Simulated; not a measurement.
Runs of the program on RuRh. The structure is hexagonal, space group P-6m2 (No. 187). The conventional cell has a = 2.709 Å, b = 2.709 Å, c = 4.298 Å, α = 90.00°, β = 90.00°, γ = 120.00°. Rh (site symmetry -6m2) has 6 Ru at 2.66 Å and 6 Rh at 2.71 Å as nearest neighbours. Ru (site symmetry -6m2) has 6 Rh at 2.66 Å and 6 Ru at 2.71 Å as nearest neighbours. The cell comes from a database or a generator and needn't be the stable form of this composition.

```tsv
task	level	potentials or basis	spin	k mesh	cutoff (eV)	basis error allowed	mesh quality	pressure (GPa)	V0 of scaled cells (Å³/atom)	B0 (GPa)
band structure	LDA	all-electron LAPW, scalar-relativistic	off	11 × 11 × 6	281	0.001 eV/atom	not flagged	(b)	-	-
equation of state	PBEsol	all-electron LAPW, scalar-relativistic	off	11 × 11 × 6	-	0.001 eV/atom	not flagged	-	13.40	323
band structure	PBEsol	all-electron LAPW, scalar-relativistic	off	11 × 11 × 6	281	0.001 eV/atom	not flagged	-5.9	-	-
band structure	PBEsol	all-electron LAPW, non-relativistic	off	11 × 11 × 6	282	0.001 eV/atom	not flagged	3.5	-	-
equation of state	LDA	all-electron LAPW, scalar-relativistic	off	11 × 11 × 6	-	0.001 eV/atom	not flagged	-	(a)	344
band structure	PBEsol	all-electron LAPW, relativistic spinors	SOC, no magnetisation	8 × 8 × 4	281	0.001 eV/atom	coarse	-5.6	-	-
equation of state	PBEsol	all-electron LAPW, scalar-relativistic	off	11 × 11 × 6	-	0.0005 eV/atom	not flagged	-	13.40	323
band structure	PBEsol	all-electron LAPW, scalar-relativistic	off	8 × 8 × 4	281	0.001 eV/atom	coarse	-5.8	-	-
```

Alike in all rows: cell as given; smearing fermi-dirac 0.05 eV.

**Question.** Fill in the values left out.

**Answer.** (a) 13.15; (b) -11.9.

Caveats: some runs use coarse meshes; the cell was scaled at fixed shape and fractional positions, which overstates the stiffness of a crystal with free parameters, most of all of layers and chains (some runs); the k mesh is thin for a metal, which can move the energy by tens of meV per atom (some runs); relativity is left out, which matters for the heavier elements (some runs).

Not every run made on this cell is shown here.

Wall time of the runs with 2 atoms in the input: LDA band structure, 44 s; PBEsol band structure (3 runs), 43 to 81 s each; PBEsol band structure with spin-orbit coupling, 4.1 min; PBEsol equation of state (2 runs), 5.1 to 5.8 min each; LDA equation of state, 6 min. They ran on one thread of various AMD EPYC and Intel Xeon processors. This isn't a like-for-like benchmark. The hosts were shared, so the times are rough. The program was a development build.
